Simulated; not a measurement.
# MgO: Y on a Mg site, part 2 of 3

What does Y on a Mg site do to the electrons of MgO (P6_3mc host)? The defect is relaxed in a supercell and its densities are compared with the perfect crystal's.

DFT PBE, scalar-relativistic, plane waves, PAW.

## Step 4: The neutral defect

The input, input.yaml:

```yaml
crystal:
  lattice:
    - [-4.96168, 2.864628, -4.982882]
    - [4.96168, -2.864628, -4.982882]
    - [-4.96168, -8.593883, 4.982881]
  atoms:
    - { symbol: "Y", position: [1.0133674532, 0.8464549359, 0.8330875808], spin: 0.2 }
    - { symbol: Mg, position: [0.4865323139, 0.3231616192, 0.8330818548] }
    - { symbol: Mg, position: [0.163648432, 0.4897157728, 0.6587889744] }
    - { symbol: Mg, position: [0.6601323639, 0.9999774599, 0.663053324] }
    - { symbol: Mg, position: [0.3285569884, 0.1642854095, 0.4969568372] }
    - { symbol: Mg, position: [0.8291716159, 0.660481483, 0.4916962465] }
    - { symbol: Mg, position: [0.5009318024, 0.8322741376, 0.3345463778] }
    - { symbol: Mg, position: [0.9994596195, 0.3308046773, 0.3316135399] }
    - { symbol: Mg, position: [0.6646782484, 0.5004012296, 0.1692081357] }
    - { symbol: Mg, position: [0.1705671328, 1.0018677012, 0.1744727427] }
    - { symbol: Mg, position: [0.8301464183, 0.1699848247, 0.003107163] }
    - { symbol: Mg, position: [0.3379589349, 0.6640113291, 0.0073760212] }
    - { symbol: Mg, position: [0.5701940108, 0.7411520737, 0.8330779316] }
    - { symbol: Mg, position: [0.083845598, 0.2676143032, 0.8330803899] }
    - { symbol: Mg, position: [0.7378784336, 0.4066404027, 0.6637049951] }
    - { symbol: Mg, position: [0.2570851107, 0.916845703, 0.6583899697] }
    - { symbol: Mg, position: [0.9137422985, 0.0800606251, 0.4979141316] }
    - { symbol: Mg, position: [0.4179983662, 0.581415883, 0.4985321858] }
    - { symbol: Mg, position: [0.0832007384, 0.7467505667, 0.3313300454] }
    - { symbol: Mg, position: [0.5849488851, 0.2484997882, 0.334831631] }
    - { symbol: Mg, position: [0.2489044115, 0.4152208476, 0.1682440607] }
    - { symbol: Mg, position: [0.7525571905, 0.9159585342, 0.167627545] }
    - { symbol: Mg, position: [0.4317808613, 0.0915465912, 0.007768421] }
    - { symbol: Mg, position: [0.9072602536, 0.5760009176, 0.0024601088] }
    - { symbol: O, position: [0.7938006498, 0.6279248125, 0.833088925], spin: 0.2 }
    - { symbol: O, position: [0.2805170916, 0.1146742356, 0.8330817216] }
    - { symbol: O, position: [0.959492171, 0.3000941366, 0.6625238037] }
    - { symbol: O, position: [0.4706196455, 0.7964385763, 0.6674332516] }
    - { symbol: O, position: [0.1299111918, 0.9651180741, 0.4956657148] }
    - { symbol: O, position: [0.6349997558, 0.4659132961, 0.5009372442] }
    - { symbol: O, position: [0.3008765866, 0.6329249458, 0.3336395114] }
    - { symbol: O, position: [0.8003128476, 0.1323601288, 0.332517197] }
    - { symbol: O, position: [0.4673212537, 0.3025303627, 0.170500128] }
    - { symbol: O, position: [0.967152378, 0.7980529346, 0.1652253422] }
    - { symbol: O, position: [0.6362648651, 0.962077656, -0.0012709847] }
    - { symbol: O, position: [0.1300597924, 0.4706530981, 0.0036388589] }
    - { symbol: O, position: [0.3692135928, 0.5401566806, 0.8330796369] }
    - { symbol: O, position: [0.8762963484, 0.0721660902, 0.8330852184], spin: 0.2 }
    - { symbol: O, position: [0.536761844, 0.211034296, 0.6670914371] }
    - { symbol: O, position: [0.0560722473, 0.7092484317, 0.6516656098], spin: 0.2 }
    - { symbol: O, position: [0.7174101582, 0.8809070301, 0.5014953112] }
    - { symbol: O, position: [0.2177107751, 0.3808441719, 0.4960963958] }
    - { symbol: O, position: [0.8841562413, 0.546169807, 0.3295203303] }
    - { symbol: O, position: [0.3877224551, 0.0497311008, 0.3366486555] }
    - { symbol: O, position: [0.0489907624, 0.212487131, 0.1646640714] }
    - { symbol: O, position: [0.5547092114, 0.7178272816, 0.1700681255] }
    - { symbol: O, position: [0.2375035006, 0.8906740008, 0.014506413], spin: 0.2 }
    - { symbol: O, position: [0.7027505844, 0.3770167891, -0.0009268492] }
magnetization:
  spin_polarized: true
basis:
  ecutwfc: 420
  fft_grid_basis: typed
kpoints:
  mp_grid: { grid: [2, 2, 2] }
hamiltonian:
  xc: pbe
  pseudopotentials: { kind: paw }
scf:
  occupations: { method: gaussian, width: 0.05 }
output:
  forces: true
  stress: false
  eigenvalues: true
  bader: true
  write_density: true
  volumetric_format: npy
  populations: true
```

On the command line:

```bash
$ dft run input.yaml --threads 4 --pin off --max-ram 10240MiB --backend cpu --events-out ev --progress --plain --runs-dir out
```

What it wrote:

```text
Warning: at least one further symmetry operation maps every atom of the structure, as the run holds it, onto an atom to within 2.57e-5 (fractional), and is not used: no operation is sought that the atoms, as the run holds them, miss by more than 2.00e-5, twice crystal.symmetry.tolerance (1.0e-5). The run uses 1 unitary operations. The run imposes no operation that its atoms and lattice do not hold. Figures that only the operations left out would make equal are not made equal, and some can differ by far more than the structure misses those operations by: interpolated phonon frequencies and what the tetrahedron methods give by atom among them (crystal.symmetry.tolerance lists what is known). If the more symmetric structure is meant (of a frozen-density pass: in the run whose state it reads), write the positions to more decimals or symmetrise them. If the atoms are displaced on purpose, the operation is rightly left out
Warning: RAYON_NUM_THREADS=4 ignored (pool sized by the plan → 4); use --threads N
Engine: dft, x86_64-unknown-linux-gnu
Pseudopotentials: kind: paw
Pseudopotential: Y, paw, valence charge 11, recommended cutoff 420 eV (normal), Y.paw
Pseudopotential: Mg, paw, valence charge 10, recommended cutoff 420 eV (normal), Mg.paw
Pseudopotential: O, paw, valence charge 6, recommended cutoff 420 eV (normal), O.paw
Functional definition: PBE
  parameter kappa = 0.804
  parameter beta = 0.06672455060314922
  exchange = pbe_x(kappa = kappa, mu = beta*pi^2/3)
  correlation = pbe_c(beta = beta)
Crystal: 48 atoms, lattice volume = 566.588 Å³
Basis set: ecut = 420 eV, 11139 PW (Γ), exchange–correlation on 108×108×150 points (8 copies of the dense FFT grid, shifted against one another)
Bands: 241, of which v1, the nominal top of the filled ones, is band 193 counted from 1 (192 counted from 0)
Symmetry: 1 space group operations
Space group: P1 (ITA 1), of the structure as read, at distance tolerance 8.3e-5 Å
Magnetic group: BNS 1.1 (UNI 1), of the structure as read, at distance tolerance 8.3e-5 Å
k-points: 8
Non-local potential: Y, projectors of the file, l = 0: 3, l = 1: 2, l = 2: 2, l = 3: 1
Non-local potential: Mg, projectors of the file, l = 0: 3, l = 1: 2, l = 2: 1
Non-local potential: O, projectors of the file, l = 0: 2, l = 1: 2, l = 2: 1
PAW form: soft (Blöchl's): semilocal exchange-correlation on the pseudo side does not see the compensation charge
PAW one-centre angular grid: Y, 590 points (default); XC on 64 Gauss nodes
PAW one-centre angular grid: Mg, 110 points (default); XC on 64 Gauss nodes
PAW one-centre angular grid: O, 110 points (default); XC on 64 Gauss nodes
Initial density: superposition of atomic densities (chi_scale 0.1, normalization cell, long waves kept (reshape's long-wave potential 0.06 eV rms))
Starting moments: Σ|m| = 1 μB on 5 of 48 sites
Initial wavefunctions: pseudopotential atomic-orbital guess
Functional: x = pbe(κ = 0.804, μ = 0.2195149727645171), c = pbe(β = 0.06672455060314922)
SCF iter   1: F=—  HF=-61776.934655 eV  |F-HF|=—  |Δ(HF+E_count)|=         —  Δρ=3.67e-2 (↑3.67e-2 ↓3.49e-2)  dr2=2.43e1  dr2_m=1.25e-1  M=0.113 μB ∫|m|=0.160 μB  β_m=0.30  ethr=3.10e-3  ⟨swp⟩=6.0  Hψ=14182  notcnv=0  defer=41
Mixer restart at iter 1: flushing history
preconditioner: auto → Resta (q_TF=auto, 2.558 Å⁻¹)  ε∞=3.4  [insulator: Δε(μ)=0.421 eV  Ē_g=13.943 eV  σ=0.050 eV  W_gap=0.59  n_scr=168 (ndim 8)  ℏωp=21.7 eV  f_vac=0.000  D(μ)=8.34/eV (n_scr^D=32)  ε∞_Penn≈3.4]
spin=Collinear: Resta preconditioning applied to the charge; magnetization (m = ρ↑ − ρ↓) channel mixes plain (no charge-response kernel on spin).
SCF iter   2: F=—  HF=-61774.895651 eV  |F-HF|=—  |Δ(HF+E_count)|=    2.04e0  Δρ=2.44e-2 (↑2.43e-2 ↓2.44e-2)  dr2=1.12e1  dr2_m=6.49e-2  M=0.104 μB ∫|m|=0.138 μB  β_m=0.56  ethr=3.10e-3  ⟨swp⟩=2.0  Hψ=4558  notcnv=0  defer=660
[... 11 lines left out ...]
SCF iter  14: F=—  HF=-61779.987253 eV  |F-HF|=—  |Δ(HF+E_count)|=   5.73e-7  Δρ=1.65e-6 (↑1.28e-6 ↓1.65e-6)  dr2=1.46e-8  dr2_m=6.72e-9  M=0.003 μB ∫|m|=0.003 μB  β_m=0.94  ethr=4.78e-12  ⟨swp⟩=3.0  Hψ=7598  notcnv=0  defer=656
SCF iter  15: F=—  HF=-61779.987253 eV  |F-HF|=—  |Δ(HF+E_count)|=   1.12e-7  Δρ=9.58e-7 (↑9.58e-7 ↓8.31e-7)  dr2=1.08e-8  dr2_m=9.60e-10  M=0.001 μB ∫|m|=0.001 μB  β_m=0.84  ethr=3.80e-12  ⟨swp⟩=2.9  Hψ=7445  notcnv=0  defer=656
SCF iter  16: F=-61779.987253 eV  HF=-61779.987253 eV  |F-HF|=2.76e-10  |Δ(HF+E_count)|=   1.54e-8  Δρ=3.02e-7 (↑3.02e-7 ↓2.56e-7)  dr2=1.15e-9  dr2_m=7.93e-11  M=0.000 μB ∫|m|=0.000 μB  ethr=2.81e-12  ⟨swp⟩=10.5  Hψ=18755  notcnv=0
SCF 1 converged in 16 iterations: F = -61779.987253 eV  dr2 = 1.15e-9
WARN: the starting moments were not kept: the SCF closed with an absolute magnetisation of 3.0e-4 μB, where they sum to 1 μB in size (5 sites). That is at most 0.1 of that sum. Measured as dr2_m measures the in/out step, that magnetisation stands 1.0e-9 eV from none, at or under the dr2_threshold of 1.0e-7 eV: it is no larger than a step whose dr2_m would equal this threshold. The system may hold no moment; this SCF shows only that its start led to no more than that. To try another start: raise the starting moments (crystal.atoms[].spin, magnetization.per_species, magnetization.initial_magnetization, or on a non-collinear deck that types none of these the spinor_matrix: blocks that start its atoms; where the total moment is fixed, keep their sum and leave initial_magnetization as it is; typed ones take the place of any that the run laid by itself, positive ones on a crystal's lanthanoids without a Hubbard term where scf.initial_density.shell_occupations: [] is typed) or, if the notice of its spin-set hold's release reads "site moments contracting" or "site moments show no strong build", lengthen the hold (scf.mixing.spin_hold: { on: { confirm: 4 } }). Each may lead to a state that holds a moment. A second SCF, from the converged charge density, with the starting moments and any scf.initial_density.shell_occupations laid on it anew, would have followed, and was not run: the deck does not ask for one (magnetization.retry_lost_moments is false, the default). To let it run, set magnetization.retry_lost_moments: true and run the deck again, where that key's refused combinations let it; where memory then withholds it, that run's warning says so.
SCF converged after 16 iterations
Magnetization: 0.0003 μB (192.5001 up, 192.4999 down)
Absolute magnetization: 0.0003 μB (∫|ρ↑−ρ↓|, with the PAW one-centre terms)
Spin contamination: 0.0000 ħ² per cell (⟨S²⟩ above its minimum at these occupations)
Per-site moments (μB) at R_I (Å): [(1.3875333416615967e-6, 0.8741872376951789), (8.863632138942499e-7, 0.8091189123256661), (1.0244971779398164e-6, 0.8005962401705339), (4.4830058036286187e-7, 0.8081387729109741), (3.7611318371128163e-7, 0.8035331321862016), (6.065009334010793e-7, 0.8034087853529246), (5.018580502688217e-7, 0.8092275033587326), (5.025580327384822e-7, 0.8092372532137282), (3.762648589106504e-7, 0.8035422567765178), (6.062758497670903e-7, 0.8034002701979388), (4.4858912920470254e-7, 0.808140163459876), (1.0240468768855902e-6, 0.8005897525812051), (9.101556049064348e-7, 0.8098857584086915), (1.0941356566921036e-6, 0.806817171019111), (6.498849545924283e-7, 0.8066984240727851), (8.743584827437469e-7, 0.8032977276360934), (6.397815884789119e-7, 0.8109623868260628), (4.750228269263844e-7, 0.8099694120983566), (4.894055298112226e-7, 0.8108223852156065), (4.893106265581296e-7, 0.8108264701179473), (6.396415338538212e-7, 0.8109509422510739), (4.748687883846243e-7, 0.8099704016107517), (8.742475499100541e-7, 0.8033062809979394), (6.499396512909041e-7, 0.8067099747603139), (2.5596585186571154e-6, 0.826173198998301), (1.8284457487332138e-6, 0.8308593278525566), (2.1689116296184127e-6, 0.806817171019111), (3.282489844409291e-6, 0.8087602914073226), (1.8885385339300141e-6, 0.8032977276360934), (2.378024850264491e-6, 0.8066984240727851), (1.91818821774824e-6, 0.8099694120983566), (1.9155874123797397e-6, 0.8099704016107517), (1.8912842921734482e-6, 0.8033062809979394), (2.374135398299008e-6, 0.8067099747603139), (3.280791787429701e-6, 0.8087725620876484), (2.170284425742046e-6, 0.8068193231090449), (1.7588009066839062e-6, 0.8162222710699627), (2.387207187050081e-6, 0.8119808847070532), (3.885485882558868e-6, 0.8090119515366875), (6.984123511852233e-7, 0.8114082480303884), (2.5163205068478715e-6, 0.8081387729109741), (1.6945185326279942e-6, 0.8005962401705339), (1.88615597197216e-6, 0.8034087853529246), (1.891423837799418e-6, 0.8034002701979388), (2.513192229182332e-6, 0.808140163459876), (1.6973155987971235e-6, 0.8005897525812051), (7.006412613081313e-7, 0.8114282929668998), (3.8827073192349094e-6, 0.8090222088836491)]
Free energy (F): -61779.987253 eV
Harris-Foulkes:  -61779.987253 eV  (|F-HF|=2.76e-10)
Internal energy: -61779.974199 eV  (E = F + TS)
E sigma→0 (E₀):  -61779.980726 eV
Entropy (-TS):   -0.013055 eV (-0.272 meV/atom)
Fermi energy:    10.337710 eV
--- Per-component energies (eV) ---
  E_band       = -7693.667278
  E_kinetic    = 6346.548269
  E_local      = -43683.563395  (includes V_loc(G=0)·N_el)
  E_nonlocal   = 3389.346148
  E_hartree    = 15576.766289
  E_xc         = -2659.735382
  E_vxc        = -3383.192375  (∫ρ·V_xc dr)
  E_paw        = -13330.004026  (= ΣΔE_a)
  E_vpaw       = -1516.398203  (= ΣTr[D̂ρ^β])
  E_aug_tail   = 0.059110  (compensation charges beyond the density's cutoff)
  E_ewald      = -27419.391212
  E_smearing   = -0.013055  (= −TS)
  E_closure    = -0.000000  (closes the sum)
  Σ components = -61779.987253   (vs F -61779.987253, Δ=0.00e0)
--- Forces (eV/Å), atoms counted from 1 ---
  atom   1  Y      0.00313206    -0.00205122    -0.01495704
  atom   2  Mg    -0.00044986     0.00040277    -0.00021127
  atom   3  Mg    -0.00037646     0.00105742    -0.00362946
  atom   4  Mg     0.00010904    -0.00237803     0.00017322
  atom   5  Mg    -0.00086528    -0.00161399    -0.00092481
  atom   6  Mg    -0.00101692    -0.00070374    -0.00042536
  atom   7  Mg    -0.00096796    -0.00013978    -0.00023319
  atom   8  Mg    -0.00017218     0.00081192    -0.00046489
  atom   9  Mg     0.00075423     0.00133076    -0.00130910
  atom  10  Mg     0.00051853     0.00141958    -0.00034097
  atom  11  Mg     0.00214434     0.00069260    -0.00071782
  atom  12  Mg    -0.00048092    -0.00046209    -0.00333090
  atom  13  Mg    -0.00062523     0.00015450    -0.00066181
  atom  14  Mg    -0.00407081     0.00214880     0.00897973
  atom  15  Mg    -0.00112628    -0.00016106     0.00313768
  atom  16  Mg     0.00055799    -0.00274173     0.00286280
  atom  17  Mg    -0.00032595    -0.00082755    -0.00021610
  atom  18  Mg    -0.00077443    -0.00075732     0.00017009
  atom  19  Mg     0.00057451    -0.00025679     0.00023698
  atom  20  Mg     0.00022625    -0.00069361     0.00009134
  atom  21  Mg     0.00064867     0.00034875    -0.00019088
  atom  22  Mg     0.00033673     0.00088561     0.00031095
  atom  23  Mg     0.00201248     0.00060200     0.00340166
  atom  24  Mg    -0.00019398     0.00054004     0.00286711
  atom  25  O      0.00200733    -0.00068327     0.00922015
  atom  26  O     -0.00167986     0.00125619     0.00377969
  atom  27  O      0.00153050    -0.00053838     0.00010799
  atom  28  O     -0.00086629     0.00260720    -0.00176824
  atom  29  O      0.00024053     0.00150430    -0.00007414
  atom  30  O      0.00080554    -0.00040657    -0.00116134
  atom  31  O     -0.00000080    -0.00076492     0.00022609
  atom  32  O      0.00073013     0.00022067     0.00014211
  atom  33  O     -0.00115790    -0.00056197    -0.00037625
  atom  34  O      0.00085501    -0.00032476    -0.00129075
  atom  35  O     -0.00237009    -0.00041518    -0.00134387
  atom  36  O      0.00123859    -0.00083428    -0.00020298
  atom  37  O     -0.00052098     0.00031924    -0.00125412
  atom  38  O      0.00370332    -0.00166286     0.00211326
  atom  39  O      0.00071932     0.00286768    -0.00144983
  atom  40  O      0.00048548     0.00294245     0.00068073
  atom  41  O      0.00097480     0.00125713     0.00008548
  atom  42  O      0.00015130     0.00084038    -0.00056206
  atom  43  O     -0.00043455    -0.00001153    -0.00040367
  atom  44  O     -0.00001798     0.00040705    -0.00057537
  atom  45  O     -0.00087204    -0.00159884     0.00021994
  atom  46  O     -0.00048313    -0.00058729    -0.00042709
  atom  47  O     -0.00237430    -0.00139897     0.00078883
  atom  48  O     -0.00223153    -0.00204206    -0.00104849
  max |Σ_I F_I| component: 4.41e-5 eV/Å
--- Band table (eV; the first three rows and the last of 16) ---
[... 4 lines left out ...]
--- Löwdin populations: 48 sites ---
  site symbol       q [e]    m [muB]
     0      Y     10.1800     0.0000
     1     Mg      8.4963     0.0000
     2     Mg      8.4819     0.0000
     3     Mg      8.4734     0.0000
     4     Mg      8.4844     0.0000
     5     Mg      8.4745     0.0000
     6     Mg      8.4832     0.0000
     7     Mg      8.4832     0.0000
     8     Mg      8.4844     0.0000
     9     Mg      8.4745     0.0000
    10     Mg      8.4734     0.0000
    11     Mg      8.4819     0.0000
    12     Mg      8.4794     0.0000
    13     Mg      8.4779     0.0000
    14     Mg      8.4767     0.0000
    15     Mg      8.4761     0.0000
    16     Mg      8.4855     0.0000
    17     Mg      8.4828     0.0000
    18     Mg      8.4831     0.0000
    19     Mg      8.4831     0.0000
    20     Mg      8.4855     0.0000
    21     Mg      8.4828     0.0000
    22     Mg      8.4761     0.0000
    23     Mg      8.4767     0.0000
    24      O      7.1751     0.0000
    25      O      7.3194     0.0000
    26      O      7.4009     0.0000
    27      O      7.4008     0.0000
    28      O      7.4066     0.0000
    29      O      7.4018     0.0000
    30      O      7.4053     0.0000
    31      O      7.4053     0.0000
    32      O      7.4066     0.0000
    33      O      7.4018     0.0000
    34      O      7.4008     0.0000
    35      O      7.4009     0.0000
    36      O      7.3908     0.0000
    37      O      7.1591     0.0000
    38      O      7.4026     0.0000
    39      O      7.1546     0.0000
    40      O      7.3978     0.0000
    41      O      7.4081     0.0000
    42      O      7.4080     0.0000
    43      O      7.4080     0.0000
    44      O      7.3978     0.0000
    45      O      7.4081     0.0000
    46      O      7.1546     0.0000
    47      O      7.4026     0.0000
  spilling = 0.008171 (of n_electrons = 385.000000)
--- Bader charges: 48 sites ---
  site symbol  charge [e]  shift [e]    m [muB]
     0      Y      2.0469     0.0004     0.0000
     1     Mg      1.6938     0.0054     0.0000
     2     Mg      1.6955     0.0060     0.0000
     3     Mg      1.6970     0.0060     0.0000
     4     Mg      1.6961     0.0061     0.0000
     5     Mg      1.6973     0.0060     0.0000
     6     Mg      1.6977     0.0058     0.0000
     7     Mg      1.6977     0.0058     0.0000
     8     Mg      1.6961     0.0061     0.0000
     9     Mg      1.6973     0.0060     0.0000
    10     Mg      1.6969     0.0060     0.0000
    11     Mg      1.6956     0.0060     0.0000
    12     Mg      1.6946     0.0055     0.0000
    13     Mg      1.6965     0.0057     0.0000
    14     Mg      1.6948     0.0058     0.0000
    15     Mg      1.6960     0.0057     0.0000
    16     Mg      1.6971     0.0058     0.0000
    17     Mg      1.6983     0.0058     0.0000
    18     Mg      1.6974     0.0058     0.0000
    19     Mg      1.6974     0.0058     0.0000
    20     Mg      1.6971     0.0058     0.0000
    21     Mg      1.6983     0.0058     0.0000
    22     Mg      1.6960     0.0057     0.0000
    23     Mg      1.6947     0.0058     0.0000
    24      O     -1.6434     0.0038     0.0000
    25      O     -1.7196     0.0046     0.0000
    26      O     -1.7316     0.0059     0.0000
    27      O     -1.7286     0.0059     0.0000
    28      O     -1.7262     0.0060     0.0000
    29      O     -1.7261     0.0060     0.0000
    30      O     -1.7245     0.0059     0.0000
    31      O     -1.7245     0.0059     0.0000
    32      O     -1.7262     0.0060     0.0000
    33      O     -1.7261     0.0060     0.0000
    34      O     -1.7286     0.0059     0.0000
    35      O     -1.7316     0.0059     0.0000
    36      O     -1.7478     0.0056     0.0000
    37      O     -1.6166     0.0042     0.0000
    38      O     -1.7323     0.0059     0.0000
    39      O     -1.6205     0.0042     0.0000
    40      O     -1.7303     0.0059     0.0000
    41      O     -1.7253     0.0063     0.0000
    42      O     -1.7242     0.0063     0.0000
    43      O     -1.7242     0.0063     0.0000
    44      O     -1.7303     0.0059     0.0000
    45      O     -1.7253     0.0063     0.0000
    46      O     -1.6204     0.0042     0.0000
    47      O     -1.7323     0.0059     0.0000
  estimated error of the sums over rays = 4.6e-4 e
```

Run time: 3 min. Hardware: 4 threads of Intel Xeon Platinum 8375C at 2.90GHz (Ice Lake), shared host; peak memory 3.5 GiB.

Density of the defect cell less that of the perfect one in a lattice plane of the grid's cell (edges 7.59 and 7.59 Å, at 0.833 of the third edge), which holds Y and Mg and O.

Values in e/Å³, 12 rows by 12 columns:
```
  1.72   1.89   0.14   0.02   0.01   0.00   0.00   0.00   0.00  -0.02  -0.13   0.32
-25.95   1.88   0.13   0.01   0.01   0.01   0.01  -0.45  -0.06  -0.01   0.02   0.45
  0.52   0.55   0.02   0.01   0.00  -0.01   1.53  -2.58  -0.62  -0.02  -0.04   0.37
  0.04   0.02   0.00   0.01  -0.02  -0.13   0.21   0.58   0.01   0.07  -0.52  -0.05
  0.00   0.01   0.01   0.07   0.34  -1.41  -0.17  -0.01   0.05   0.60  -0.04  -0.03
  0.01   0.01   0.02   0.15   1.38  -0.28  -0.08  -0.01   0.01   0.04   0.01   0.00
  0.01   0.00   0.01   0.05   0.13   0.03  -0.51  -0.06   0.00   0.00   0.00   0.00
  0.04   3.11   0.19   0.01   0.00   1.51  -2.90  -0.63   0.00   0.00   0.00   0.01
 -0.05  -3.40  -0.22  -0.07  -0.23   0.24   0.76   0.00   0.00   0.00   0.03   0.03
 -0.02  -0.97   0.05  -0.06  -2.29  -0.24  -0.02   0.00   0.00   0.03   0.32   0.47
 -0.06   0.02   0.27   2.28  -0.17  -0.08   0.00   0.00   0.01   0.11   1.83   0.49
  0.00   0.13   0.13   0.25   0.06   0.00   0.00   0.00   0.00  -0.03  -1.22  -1.71
```
Columns run along the first of these edges and rows up along the second, over one cell in 12 and 12 even steps from the bottom left corner. Atoms in the plane (fractional): Y at (0.01, 0.85), Mg at (0.49, 0.32), Mg at (0.57, 0.74), Mg at (0.08, 0.27), O at (0.79, 0.63), O at (0.28, 0.11), O at (0.37, 0.54), O at (0.88, 0.07).

(Part 2 of 3 ends here.)
